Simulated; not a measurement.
# NaI (Fm-3m): dielectric-dependent hybrid calculation from a Python script

A script is to give a dielectric-dependent hybrid calculation; the system is NaI (Fm-3m).

Program: an electronic-structure code through its Python package. The levels of theory stand in the script. These are calculated values, not measurements.

## Step 1: The system

It takes space group Fm-3m (No. 225, cubic). The conventional cell has a = 6.473 Å, b = 6.473 Å, c = 6.473 Å, α = 90.00°, β = 90.00°, γ = 90.00°. Na (site symmetry m-3m) has 6 I at 3.24 Å as nearest neighbours. I (site symmetry m-3m) has 6 Na at 3.24 Å as nearest neighbours.

No structure file is read: the coordinates are typed or built in the script.

## Step 2: The script

run_ddh.py reads:

```python
# -*- coding: utf-8 -*-
import dft as az
import numpy as np

config = {
    "ecut": 450,
    "kmesh": (4, 4, 4),
    "smearing": "fixed",
}


def count_gap(report):
    # lowest empty less highest filled band, counting bands; zero where they overlap
    return max(report.get("gap_by_band_count_ev") or 0.0, 0.0)

system = (
    az.Lattice.of((0.0, 3.2364, 3.2364), (3.2364, 0.0, 3.2364), (3.2364, 3.2364, 0.0))
    .atom("Na", (0.0, 0.0, 0.0))
    .atom("I", (0.5, 0.5, 0.5))
)

calc = (
    system.calculation()
    .basis(config["ecut"])
    .kpoints(mesh=config["kmesh"])
    .occupations(config["smearing"])
    .band_table()
)
semilocal = calc.functional("pbe").run(threads=1, backend="cpu").report
hybrid = calc.functional(exchange="pbe", correlation="pbe", exact_fraction="inverse_dielectric").run(threads=1, backend="cpu").report
alpha = hybrid["hybrid"]["exact_exchange_fraction"]
print(f"fraction of exact exchange {alpha:.4f}, so eps_inf = {1 / alpha:.2f}")
print(f"gap by band count: {count_gap(semilocal):.3f} eV semilocal, {count_gap(hybrid):.3f} eV hybrid")
```

## Step 3: The input behind the calls

The engine receives this input (first run):

```yaml
crystal:
  lattice:
    - [0.0, 3.2364, 3.2364]
    - [3.2364, 0.0, 3.2364]
    - [3.2364, 3.2364, 0.0]
  atoms:
    - { symbol: Na, position: [0.0, 0.0, 0.0] }
    - { symbol: I, position: [0.5, 0.5, 0.5] }
basis:
  ecutwfc: 450.0
kpoints:
  mp_grid:
    grid: [4, 4, 4]
hamiltonian:
  xc: pbe
scf:
  occupations:
    method: fixed
output:
  eigenvalues: true
```

## Step 4: Running it

The run is started by

```bash
$ python run_ddh.py
```

The program printed:

```text
fraction of exact exchange 0.2964, so eps_inf = 3.37
gap by band count: 3.642 eV semilocal, 5.677 eV hybrid
```

Wall time 31 s (1 thread of Arm Neoverse V1, shared host); peak memory 1 GiB.

## Step 5: What changed from run to run

The engine's inputs for the other runs:

Run 2, against run 1:

```diff
@@ -15 +15,5 @@
-  xc: pbe
+  xc:
+    exchange: pbe
+    correlation: pbe
+    exx:
+      coeff: inverse_dielectric
```

## Step 6: What each run gave

From the records of these 2 runs:

| run | functional | hamiltonian.xc.exchange | hamiltonian.xc.correlation | energy (eV/atom) | gap on the mesh (eV) | SCF cycles | CPU time (s) |
| --- | --- | --- | --- | --- | --- | --- | --- |
| 1 | pbe | not set | not set | -4500.9388 | 3.64 | 9 | 0.79 |
| 2 | not set | pbe | pbe | -4503.4713 | 5.68 | 10 | 28 |

Totals hang on method, basis and potentials, so only like runs compare.

## Step 7: What came out

| quantity | value |
| --- | --- |
| runs compared | 2 |
| gap on the mesh | 3.64 (pbe) to 5.68 eV (the functional composed in the script) |

**Reading.** The fraction is 0.2964, one over a mean dielectric constant (a third of the trace) of 3.37. It opens the gap from 3.642 to 5.677 eV, by 2.03 eV. Caveats:
- Energy and stress may still move on a finer k-point mesh.
- Levels are Kohn-Sham eigenvalues on this mesh, without spin-orbit coupling.
- The gaps are those of a coarse mesh; the run finds the dielectric constant of the semilocal functional on meshes of its own.
